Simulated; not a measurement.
**TePb2S under changes of volume**

One of the cells (31.041 Å³/atom); the others are scaled copies at fixed shape and fractional positions:

```xyz
4
Lattice="2.2220 1.2829 7.2599 -2.2220 1.2829 7.2599 0.0000 -2.5657 7.2599" Properties=species:S:1:pos:R:3 pbc="T T T"
Pb    0.0000    0.0000    5.6254
Pb    0.0000    0.0000   16.1542
Te    0.0000    0.0000   10.8898
S     0.0000    0.0000    0.0000
```

The cell comes from a database or a generator and needn't be the stable form of this composition.

```yaml
Program: an electronic-structure code
Functional: PBEsol
Potentials_or_basis: built-in PAW
Cutoff: "420 eV (not typed: the program's choice for these potentials)"
k_mesh: 7 × 7 × 7
Occupations: fermi-dirac, width 0.05 eV
Spin: no spin polarisation
```

```csv
volume (Å³/atom),energy over the lowest point (meV/atom),pressure (GPa),gap on the mesh (eV),largest force (eV/Å)
29.179,0.00,0.2,0.51,0.082
29.800,?,?,?,?
30.420,6.16,-1.8,0.62,0.052
31.041,14.64,-2.6,0.67,0.038
31.662,26.20,-3.4,0.71,0.027
32.283,40.51,-4.0,0.75,0.016
32.904,57.27,-4.6,0.79,0.006
```

What does the run at 29.800 Å³/atom give?

Energy over the lowest point 1.14 meV/atom; pressure -0.8 GPa; gap on the mesh 0.57 eV; largest force 0.066 eV/Å.

Worked out: A Birch-Murnaghan fit of order 3 (a polynomial in V^(-2/3)) to the other rows has its minimum at 29.32 Å³/atom with B0 = V·E''(V) = 52 GPa and B' = 4.4 at fixed shape and positions, which overstates the stiffness. It gives 1.15 meV/atom at 29.800 Å³/atom, against the run's 1.14, and -dE/dV = -0.8 GPa, against -0.8. A straight line through the other rows of the gap, of slope 2.31 eV per unit of ln V (its deformation potential), gives 0.57 eV, against the run's 0.57.

Energies are extrapolated to zero smearing.

Caveats: odd divisions of the mesh miss points on the zone boundary, where band edges often lie, so the gap on the mesh can be too wide; spin-orbit coupling is left out, which as a rule narrows the gap of such compounds by several tenths of an eV; the PAW data sets come from PBE, with cores solved anew for the run's functional, which leaves a small shift of forces and pressure.

A mesh can miss the band edges.

Timing: 7 timed runs behind this (PBEsol single point; inputs of 4 atoms) needed 5.7 to 8.9 s of wall time each (median 6.7 s), on one thread of Intel Xeon at 2.3 GHz. Launch command: `dft run input.yaml --threads 1 --pin off --max-ram 3584MiB --backend cpu --events-out ev --progress --plain --runs-dir out`. The hosts were shared, so the times are rough. The program was a development build.
